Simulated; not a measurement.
**SnO: B on a Sn site**

Aim: put B on a Sn site into a supercell of SnO, relax it, and see where its spin, its levels and any extra charge sit.

Program: an electronic-structure code. Level of theory: DFT PBE, scalar-relativistic, plane waves, PAW. These are calculated values, not measurements.

### Step 1. The structure to begin with

The structure is orthorhombic, space group Cmce (No. 64). The conventional cell has a = 5.474 Å, b = 5.476 Å, c = 10.222 Å, α = 90.00°, β = 90.00°, γ = 90.00°. Sn (site symmetry m) is surrounded by 4 O at 2.25 to 2.26 Å. O (site symmetry 2) is surrounded by 4 Sn at 2.25 to 2.26 Å.

Coordinates:

```xyz
64
Lattice="-10.9476 0.0000 0.0000 0.0000 -10.9512 0.0000 0.0000 5.4756 10.2220" Properties=species:S:1:pos:R:3 pbc="T T T"
Sn    0.0000    1.4426    8.8303
Sn    0.0000   -4.0330    8.8303
Sn   -8.2107    4.1804    8.8303
Sn   -8.2107   -1.2952    8.8303
Sn   -5.4738   -4.0330    8.8303
Sn   -5.4738    1.4426    8.8303
Sn   -2.7369   -1.2952    8.8303
Sn   -2.7369    4.1804    8.8303
Sn    0.0000   -1.4426    1.3916
Sn    0.0000   -6.9182    1.3916
Sn   -8.2107   -9.6560    1.3916
Sn   -8.2107   -4.1804    1.3916
Sn   -5.4738   -6.9182    1.3916
Sn   -5.4738   -1.4426    1.3916
Sn   -2.7369   -4.1804    1.3916
Sn   -2.7369   -9.6560    1.3916
Sn    0.0000    1.2952    3.7194
Sn    0.0000   -4.1804    3.7193
Sn   -8.2107   -6.9182    3.7193
Sn   -8.2107   -1.4426    3.7194
Sn   -5.4738   -4.1804    3.7194
Sn   -5.4738    1.2952    3.7193
Sn   -2.7369   -1.4426    3.7193
Sn   -2.7369   -6.9182    3.7194
Sn    0.0000   -1.2952    6.5026
Sn    0.0000   -6.7708    6.5026
Sn   -8.2107    1.4426    6.5026
Sn   -8.2107   -4.0330    6.5026
Sn   -5.4738   -6.7708    6.5026
Sn   -5.4738   -1.2952    6.5026
Sn   -2.7369   -4.0330    6.5026
Sn   -2.7369    1.4426    6.5026
O    -9.5792   -0.0654    2.5555
O    -9.5792   -5.5410    2.5555
O    -6.8423   -8.2788    2.5555
O    -6.8423   -2.8032    2.5555
O    -4.1054   -5.5410    2.5555
O    -4.1054   -0.0654    2.5555
O    -1.3685   -2.8032    2.5555
O    -1.3685   -8.2788    2.5555
O    -9.5792    2.8032    7.6665
O    -9.5792   -2.6724    7.6665
O    -6.8423   -5.4102    7.6665
O    -6.8423    0.0654    7.6665
O    -4.1054   -2.6724    7.6665
O    -4.1054    2.8032    7.6665
O    -1.3685    0.0654    7.6665
O    -1.3685   -5.4102    7.6665
O    -9.5792    0.0654    7.6665
O    -9.5792   -5.4102    7.6665
O    -6.8423    2.8032    7.6665
O    -6.8423   -2.6724    7.6665
O    -4.1054   -5.4102    7.6665
O    -4.1054    0.0654    7.6665
O    -1.3685   -2.6724    7.6665
O    -1.3685    2.8032    7.6665
O    -9.5792   -8.2788    2.5555
O    -9.5792   -2.8032    2.5555
O    -6.8423   -5.5410    2.5555
O    -6.8423   -0.0654    2.5555
O    -4.1054   -2.8032    2.5555
O    -4.1054   -8.2788    2.5555
O    -1.3685   -0.0654    2.5555
O    -1.3685   -5.5410    2.5555
```

The runs take a perfect supercell of 64 atoms; the defect goes to fractional position (0.000, 0.300, 0.864).

### Step 2. The perfect supercell

input.yaml

```yaml
crystal:
  lattice:
    - [-10.947648, 0.0, 0.0]
    - [0.0, -10.951184, 0.0]
    - [0.0, 5.475592, 10.22196]
  atoms:
    - { symbol: Sn, position: [0.0, 0.300202, 0.863858] }
    - { symbol: Sn, position: [0.0, 0.800202, 0.863857] }
    - { symbol: Sn, position: [0.75, 0.050202, 0.863858] }
    - { symbol: Sn, position: [0.75, 0.550202, 0.863858] }
    - { symbol: Sn, position: [0.5, 0.800202, 0.863858] }
    - { symbol: Sn, position: [0.5, 0.300202, 0.863858] }
    - { symbol: Sn, position: [0.25, 0.550202, 0.863857] }
    - { symbol: Sn, position: [0.25, 0.050202, 0.863858] }
    - { symbol: Sn, position: [0.0, 0.199797, 0.136141] }
    - { symbol: Sn, position: [0.0, 0.699798, 0.136142] }
    - { symbol: Sn, position: [0.75, 0.949798, 0.136142] }
    - { symbol: Sn, position: [0.75, 0.449798, 0.136142] }
    - { symbol: Sn, position: [0.5, 0.699798, 0.136142] }
    - { symbol: Sn, position: [0.5, 0.199798, 0.136142] }
    - { symbol: Sn, position: [0.25, 0.449797, 0.136141] }
    - { symbol: Sn, position: [0.25, 0.949798, 0.136142] }
    - { symbol: Sn, position: [0.0, 0.063656, 0.363859] }
    - { symbol: Sn, position: [0.0, 0.563656, 0.363858] }
    - { symbol: Sn, position: [0.75, 0.813656, 0.363858] }
    - { symbol: Sn, position: [0.75, 0.313656, 0.363859] }
    - { symbol: Sn, position: [0.5, 0.563656, 0.363859] }
    - { symbol: Sn, position: [0.5, 0.063656, 0.363858] }
    - { symbol: Sn, position: [0.25, 0.313656, 0.363858] }
    - { symbol: Sn, position: [0.25, 0.813656, 0.363859] }
    - { symbol: Sn, position: [0.0, 0.436344, 0.636142] }
    - { symbol: Sn, position: [0.0, 0.936344, 0.636142] }
    - { symbol: Sn, position: [0.75, 0.186344, 0.636142] }
    - { symbol: Sn, position: [0.75, 0.686344, 0.636142] }
    - { symbol: Sn, position: [0.5, 0.936344, 0.636142] }
    - { symbol: Sn, position: [0.5, 0.436344, 0.636142] }
    - { symbol: Sn, position: [0.25, 0.686344, 0.636142] }
    - { symbol: Sn, position: [0.25, 0.186344, 0.636142] }
    - { symbol: O, position: [0.875, 0.130972, 0.25] }
    - { symbol: O, position: [0.875, 0.630972, 0.25] }
    - { symbol: O, position: [0.625, 0.880972, 0.25] }
    - { symbol: O, position: [0.625, 0.380972, 0.25] }
    - { symbol: O, position: [0.375, 0.630972, 0.25] }
    - { symbol: O, position: [0.375, 0.130972, 0.25] }
    - { symbol: O, position: [0.125, 0.380972, 0.25] }
    - { symbol: O, position: [0.125, 0.880972, 0.25] }
    - { symbol: O, position: [0.875, 0.119028, 0.75] }
    - { symbol: O, position: [0.875, 0.619028, 0.75] }
    - { symbol: O, position: [0.625, 0.869028, 0.75] }
    - { symbol: O, position: [0.625, 0.369028, 0.75] }
    - { symbol: O, position: [0.375, 0.619028, 0.75] }
    - { symbol: O, position: [0.375, 0.119028, 0.75] }
    - { symbol: O, position: [0.125, 0.369028, 0.75] }
    - { symbol: O, position: [0.125, 0.869028, 0.75] }
    - { symbol: O, position: [0.875, 0.369028, 0.75] }
    - { symbol: O, position: [0.875, 0.869028, 0.75] }
    - { symbol: O, position: [0.625, 0.119028, 0.75] }
    - { symbol: O, position: [0.625, 0.619028, 0.75] }
    - { symbol: O, position: [0.375, 0.869028, 0.75] }
    - { symbol: O, position: [0.375, 0.369028, 0.75] }
    - { symbol: O, position: [0.125, 0.619028, 0.75] }
    - { symbol: O, position: [0.125, 0.119028, 0.75] }
    - { symbol: O, position: [0.875, 0.880972, 0.25] }
    - { symbol: O, position: [0.875, 0.380972, 0.25] }
    - { symbol: O, position: [0.625, 0.630972, 0.25] }
    - { symbol: O, position: [0.625, 0.130972, 0.25] }
    - { symbol: O, position: [0.375, 0.380972, 0.25] }
    - { symbol: O, position: [0.375, 0.880972, 0.25] }
    - { symbol: O, position: [0.125, 0.130972, 0.25] }
    - { symbol: O, position: [0.125, 0.630972, 0.25] }
basis:
  ecutwfc: 420
  fft_grid_basis: typed
kpoints:
  mp_grid: { grid: [1, 1, 1] }
hamiltonian:
  xc: pbe
  pseudopotentials: { kind: paw }
scf:
  occupations: { method: gaussian, width: 0.05 }
output:
  forces: true
  stress: false
  eigenvalues: true
  bader: false
  write_density: true
  volumetric_format: npy
```

Command:

```
$ dft run input.yaml --threads 8 --pin off --max-ram 16384MiB --backend cpu --events-out ev --progress --plain --runs-dir out
```

Standard output (excerpt; [...] marks lines left out):

```text
Warning: the atoms were moved onto the symmetric positions of the space group found under crystal.symmetry.tolerance 1.0e-5 (fractional; no operation is sought that the atoms, as they stand in a round, miss by more than twice it, and no atom is moved by as much as it), and the run uses [...]
Warning: RAYON_NUM_THREADS=8 ignored (pool sized by the plan → 8); use --threads N
[...]
Pseudopotentials: kind: paw
Pseudopotential: Sn, paw, valence charge 14, recommended cutoff 420 eV (normal), Sn.paw
Pseudopotential: O, paw, valence charge 6, recommended cutoff 420 eV (normal), O.paw
Functional definition: PBE
[...]
Crystal: 64 atoms, lattice volume = 1225.508 Å³
Basis set: ecut = 420 eV, 23981 PW (Γ), exchange–correlation on 150×150×160 points (8 copies of the dense FFT grid, shifted against one another)
[...]
k-points: 1
[...]
SCF iter   1: F=—  HF=-210933.499368 eV  |F-HF|=—  |Δ(HF+E_count)|=         —  Δρ=1.98e-3  dr2=6.24e-2  ethr=1.77e-3  ⟨swp⟩=6.0  Hψ=1628  notcnv=0  defer=5
[...]
SCF iter   7: F=-210933.507057 eV  HF=-210933.507057 eV  |F-HF|=2.14e-8  |Δ(HF+E_count)|=   7.10e-7  Δρ=1.50e-6  dr2=3.39e-8  ethr=1.56e-11  ⟨swp⟩=11.0  Hψ=1680  notcnv=0
[...]
SCF converged after 7 iterations
Free energy (F): -210933.507057 eV
[...]
E sigma→0 (E₀):  -210933.507057 eV
Fermi energy:    8.873670 eV
[...]
--- Forces (eV/Å), atoms counted from 1 ---
  atom   1  Sn    -0.00000000    -0.03797188    -0.16503600
  atom   2  Sn    -0.00000000    -0.03797188    -0.16503600
  atom   3  Sn     0.00000000    -0.03797188    -0.16503600
  atom   4  Sn    -0.00000000    -0.03797188    -0.16503600
  atom   5  Sn    -0.00000000    -0.03797188    -0.16503600
  atom   6  Sn    -0.00000000    -0.03797188    -0.16503600
  atom   7  Sn     0.00000000    -0.03797188    -0.16503600
  atom   8  Sn     0.00000000    -0.03797188    -0.16503600
[...]
--- Band table (eV) ---
[...]
```

Wall time 8.7 s (8 threads of Arm Neoverse V1, shared host); peak memory 1.6 GiB.

### Step 3. Relaxing the defect cell

Atoms within 3.2 Å of the site are nudged at random by about 0.03 Å and given small starting moments, so that symmetry and spin can break.

input.yaml: that of step 2 with these lines changed.

```diff
@@ -6,3 +6,3 @@
   atoms:
-    - { symbol: Sn, position: [0.0, 0.300202, 0.863858] }
+    - { symbol: B, position: [0.0032435966, 0.2994878627, 0.8623675749], spin: 0.5 }
     - { symbol: Sn, position: [0.0, 0.800202, 0.863857] }
@@ -46,3 +46,3 @@
     - { symbol: O, position: [0.125, 0.880972, 0.25] }
-    - { symbol: O, position: [0.875, 0.119028, 0.75] }
+    - { symbol: O, position: [0.872117221, 0.1144066236, 0.7461441852], spin: 0.5 }
     - { symbol: O, position: [0.875, 0.619028, 0.75] }
@@ -52,5 +52,5 @@
     - { symbol: O, position: [0.375, 0.119028, 0.75] }
-    - { symbol: O, position: [0.125, 0.369028, 0.75] }
+    - { symbol: O, position: [0.1214863797, 0.3658705282, 0.7505446738], spin: 0.5 }
     - { symbol: O, position: [0.125, 0.869028, 0.75] }
-    - { symbol: O, position: [0.875, 0.369028, 0.75] }
+    - { symbol: O, position: [0.8693911704, 0.3699371146, 0.7492372096], spin: 0.5 }
     - { symbol: O, position: [0.875, 0.869028, 0.75] }
@@ -61,3 +61,3 @@
     - { symbol: O, position: [0.125, 0.619028, 0.75] }
-    - { symbol: O, position: [0.125, 0.119028, 0.75] }
+    - { symbol: O, position: [0.126969823, 0.1161740669, 0.7516789813], spin: 0.5 }
     - { symbol: O, position: [0.875, 0.880972, 0.25] }
@@ -70,2 +70,4 @@
     - { symbol: O, position: [0.125, 0.630972, 0.25] }
+magnetization:
+  spin_polarized: true
 basis:
@@ -83,5 +85,10 @@
   stress: false
-  eigenvalues: true
+  eigenvalues: false
   bader: false
-  write_density: true
+  write_density: false
   volumetric_format: npy
+  populations: true
+relax:
+  adjacent_minimum: "off"
+  max_steps: 30
+  f_tol: 0.05
```

Command:

```
$ dft run input.yaml --threads 8 --pin off --max-ram 16384MiB --backend cpu --events-out ev --progress --plain --runs-dir out
```

Standard output:

```text
settings of this run that can trade accuracy for cost: output.eigenvalues: false. Do not mix this run's numbers with those of runs without the same settings; the input reference describes each key
Warning: RAYON_NUM_THREADS=8 ignored (pool sized by the plan → 8); use --threads N
Engine: dft, aarch64-unknown-linux-gnu
Pseudopotentials: kind: paw
Pseudopotential: B, paw, valence charge 3, recommended cutoff 420 eV (normal), B.paw
Pseudopotential: Sn, paw, valence charge 14, recommended cutoff 420 eV (normal), Sn.paw
Pseudopotential: O, paw, valence charge 6, recommended cutoff 420 eV (normal), O.paw
Functional definition: PBE
  parameter kappa = 0.804
  parameter beta = 0.06672455060314922
  exchange = pbe_x(kappa = kappa, mu = beta*pi^2/3)
  correlation = pbe_c(beta = beta)
Crystal: 64 atoms, lattice volume = 1225.508 Å³
Basis set: ecut = 420 eV, 23981 PW (Γ), exchange–correlation on 150×150×160 points (8 copies of the dense FFT grid, shifted against one another)
Bands: 380, of which v1, the nominal top of the filled ones, is band 315 counted from 1 (314 counted from 0)
Symmetry: 1 space group operations
Space group: P1 (ITA 1), of the structure as read, at distance tolerance 1.1e-4 Å
Magnetic group: BNS 1.1 (UNI 1), of the structure as read, at distance tolerance 1.1e-4 Å
k-points: 1
Non-local potential: B, projectors of the file, l = 0: 2, l = 1: 2, l = 2: 1
Non-local potential: Sn, projectors of the file, l = 0: 2, l = 1: 2, l = 2: 2, l = 3: 2
Non-local potential: O, projectors of the file, l = 0: 2, l = 1: 2, l = 2: 1
PAW form: soft (Blöchl's): semilocal exchange-correlation on the pseudo side does not see the compensation charge
PAW one-centre angular grid: B, 110 points (default); XC on 64 Gauss nodes
PAW one-centre angular grid: Sn, 590 points (default); XC on 64 Gauss nodes
PAW one-centre angular grid: O, 110 points (default); XC on 64 Gauss nodes
Initial density: superposition of atomic densities (chi_scale 0.1, normalization cell, long waves kept (reshape's long-wave potential 0.29 eV rms))
Starting moments: Σ|m| = 2.5 μB on 5 of 64 sites
Initial wavefunctions: pseudopotential atomic-orbital guess
Functional: x = pbe(κ = 0.804, μ = 0.2195149727645171), c = pbe(β = 0.06672455060314922)
SCF iter   1: F=—  HF=-205068.633178 eV  |F-HF|=—  |Δ(HF+E_count)|=         —  Δρ=2.58e-2 (↑2.58e-2 ↓2.32e-2)  dr2=3.53e1  dr2_m=4.41e-1  M=0.974 μB ∫|m|=1.387 μB  β_m=0.30  ethr=3.10e-3  ⟨swp⟩=6.0  Hψ=3234  notcnv=0  defer=18
preconditioner: auto → Resta (q_TF=auto, 2.441 Å⁻¹)  ε∞=3.2  [insulator: Δε(μ)=0.157 eV  Ē_g=18.093 eV  σ=0.050 eV  W_gap=0.97  n_scr=298 (ndim 8)  ℏωp=26.6 eV  f_vac=0.002  D(μ)=1.90/eV (n_scr^D=0)  ε∞_Penn≈3.2]
spin=Collinear: Resta preconditioning applied to the charge; magnetization (m = ρ↑ − ρ↓) channel mixes plain (no charge-response kernel on spin).
SCF iter   2: F=—  HF=-205062.732879 eV  |F-HF|=—  |Δ(HF+E_count)|=    5.90e0  Δρ=1.61e-2 (↑1.56e-2 ↓1.61e-2)  dr2=1.33e1  dr2_m=3.37e-1  M=0.692 μB ∫|m|=1.050 μB  β_m=0.30  ethr=3.10e-3  ⟨swp⟩=3.0  Hψ=1519  notcnv=0  defer=114
SCF iter   3: F=—  HF=-205059.877052 eV  |F-HF|=—  |Δ(HF+E_count)|=    2.86e0  Δρ=7.80e-3 (↑7.80e-3 ↓7.10e-3)  dr2=1.96e0  dr2_m=2.00e-1  M=0.608 μB ∫|m|=0.905 μB  β_m=0.30  ethr=2.11e-3  ⟨swp⟩=4.0  Hψ=2025  notcnv=0  defer=114
SCF iter   4: F=—  HF=-205059.757962 eV  |F-HF|=—  |Δ(HF+E_count)|=   1.19e-1  Δρ=4.60e-3 (↑4.39e-3 ↓4.60e-3)  dr2=3.74e-1  dr2_m=1.22e-1  M=0.504 μB ∫|m|=0.760 μB  β_m=0.30  ethr=3.12e-4  ⟨swp⟩=3.0  Hψ=1515  notcnv=0  defer=118
SCF iter   5: F=—  HF=-205059.814776 eV  |F-HF|=—  |Δ(HF+E_count)|=   5.68e-2  Δρ=2.97e-3 (↑2.97e-3 ↓2.92e-3)  dr2=9.37e-2  dr2_m=7.20e-2  M=0.457 μB ∫|m|=0.674 μB  β_m=0.30  ethr=5.95e-5  ⟨swp⟩=3.0  Hψ=1276  notcnv=0  defer=118
SCF iter   6: F=—  HF=-205059.875396 eV  |F-HF|=—  |Δ(HF+E_count)|=   6.06e-2  Δρ=2.08e-3 (↑2.08e-3 ↓1.97e-3)  dr2=9.56e-3  dr2_m=4.30e-2  M=0.412 μB ∫|m|=0.597 μB  β_m=0.30  ethr=1.49e-5  ⟨swp⟩=2.0  Hψ=1282  notcnv=0  defer=118
[... 158 lines left out ...]
    - { symbol: O, position: [0.8412157716845738, 0.09437781699237663, 0.7142601016829754] }
    - { symbol: O, position: [0.8882560831140586, 0.6265122519665216, 0.7474776072501301] }
    - { symbol: O, position: [0.6365722001167855, 0.8754621683337485, 0.7480932140135111] }
    - { symbol: O, position: [0.6020308911675581, 0.3824613111613804, 0.7627287640294065] }
    - { symbol: O, position: [0.3892258812541213, 0.6269060220587611, 0.7517551400668585] }
    - { symbol: O, position: [0.35297824586256255, 0.10937119022742431, 0.7251962794646839] }
    - { symbol: O, position: [0.0872866938792327, 0.39231849874511704, 0.8111293274719723] }
    - { symbol: O, position: [0.13874248161450975, 0.8787111053027787, 0.7536499016047186] }
    - { symbol: O, position: [0.8418917226333594, 0.37182723850771343, 0.7154299598702237] }
    - { symbol: O, position: [0.8873760452293749, 0.8726767825579702, 0.7496362978572153] }
    - { symbol: O, position: [0.6011029738125472, 0.13213272120660344, 0.7617991314455271] }
    - { symbol: O, position: [0.6369489979080836, 0.6252463673399723, 0.7483705409519247] }
    - { symbol: O, position: [0.3892543637956434, 0.8738961224272634, 0.7499171305273663] }
    - { symbol: O, position: [0.3551476747453117, 0.36549395448266325, 0.7245568603777973] }
    - { symbol: O, position: [0.13825039750588075, 0.6206162929695301, 0.7535739448941067] }
    - { symbol: O, position: [0.0842880315486046, 0.16016462969546189, 0.8103683657500632] }
    - { symbol: O, position: [0.8703684649083966, 0.8711804141612287, 0.24452596101606452] }
    - { symbol: O, position: [0.8790079718414724, 0.3768201872856686, 0.25066511415451564] }
    - { symbol: O, position: [0.6298029517622493, 0.6303614792490295, 0.2573253879174477] }
    - { symbol: O, position: [0.6185039413035534, 0.1328705906153542, 0.2650681514439656] }
    - { symbol: O, position: [0.3784647427279771, 0.37417396884251297, 0.24994176218308084] }
    - { symbol: O, position: [0.371983497346451, 0.8728219908031201, 0.24408028317220565] }
    - { symbol: O, position: [0.12243999818139384, 0.12529222781865193, 0.25505233473664685] }
    - { symbol: O, position: [0.12837375243221494, 0.6267505581519118, 0.2559986211064928] }
--- Löwdin populations: 64 sites ---
  site symbol       q [e]    m [muB]
     0      B      2.4381     0.0001
     1     Sn     13.1756    -0.0133
     2     Sn     13.1744    -0.0140
     3     Sn     13.1747    -0.0139
     4     Sn     13.1860    -0.0193
     5     Sn     13.1948    -0.0257
     6     Sn     13.1597    -0.0236
     7     Sn     13.1598    -0.0242
     8     Sn     13.1731    -0.0127
     9     Sn     13.1737    -0.0128
    10     Sn     13.1807    -0.0163
    11     Sn     13.1696    -0.0121
    12     Sn     13.1806    -0.0198
    13     Sn     13.1810    -0.0200
    14     Sn     13.1839    -0.0198
    15     Sn     13.1737    -0.0178
    16     Sn     13.1905    -0.0146
    17     Sn     13.1862    -0.0196
    18     Sn     13.1812    -0.0163
    19     Sn     13.1814    -0.0162
    20     Sn     13.1907    -0.0215
    21     Sn     13.1039    -0.0242
    22     Sn     13.1806    -0.0254
    23     Sn     13.1822    -0.0260
    24     Sn     13.1705    -0.0214
    25     Sn     13.1685    -0.0204
    26     Sn     13.1641    -0.0121
    27     Sn     13.1832    -0.0163
    28     Sn     13.1868    -0.0227
    29     Sn     13.1866    -0.0233
    30     Sn     13.1930    -0.0258
    31     Sn     13.3664    -0.0568
    32      O      6.7606    -0.0012
    33      O      6.7580    -0.0011
    34      O      6.7505    -0.0011
    35      O      6.7566    -0.0007
    36      O      6.7554    -0.0015
    37      O      6.7619    -0.0010
    38      O      6.7598    -0.0018
    39      O      6.7577    -0.0007
    40      O      6.7785    -0.0009
    41      O      6.7562    -0.0014
    42      O      6.7570    -0.0011
    43      O      6.7576    -0.0016
    44      O      6.7566    -0.0015
    45      O      6.7527    -0.0028
    46      O      6.4852    -0.0017
    47      O      6.7585    -0.0016
    48      O      6.7771    -0.0005
    49      O      6.7562    -0.0012
    50      O      6.7574    -0.0014
    51      O      6.7566    -0.0010
    52      O      6.7565    -0.0013
    53      O      6.7511    -0.0025
    54      O      6.7576    -0.0013
    55      O      6.4891    -0.0014
    56      O      6.7607    -0.0014
    57      O      6.7583    -0.0012
    58      O      6.7569    -0.0009
    59      O      6.7505    -0.0014
    60      O      6.7556    -0.0017
    61      O      6.7618    -0.0011
    62      O      6.7578    -0.0008
    63      O      6.7596    -0.0019
  spilling = 0.003464 (of n_electrons = 629.000000)
settings of this run that can trade accuracy for cost: output.eigenvalues: false. Do not mix this run's numbers with those of runs without the same settings; the input reference describes each key
```

Wall time 5.1 min (8 threads of Arm Neoverse V1, shared host); peak memory 2.7 GiB.

```
step  energy from step 1 (eV)  largest force component (eV/Å)
   1                    0.000                           1.465
   2                   -0.435                           0.560
   3                   -0.596                           0.842
   4                   -1.257                           2.301
   5                   -2.274                           2.179
   6                   -2.981                           2.383
   7                   -3.584                           1.635
   8                   -4.045                           0.695
   9                   -4.161                           0.840
  10                   -4.380                           1.154
  11                   -4.641                           1.166
  12                   -4.862                           1.082
  13                   -4.862                           2.365
  14                   -4.951                           0.230
  15                   -5.004                           0.095
  16                   -5.010                           0.255
  17                   -5.020                           0.051
  18                   -5.023                           0.058
  19                   -5.023                           0.047
```

(Part 1 of 3 ends here.)
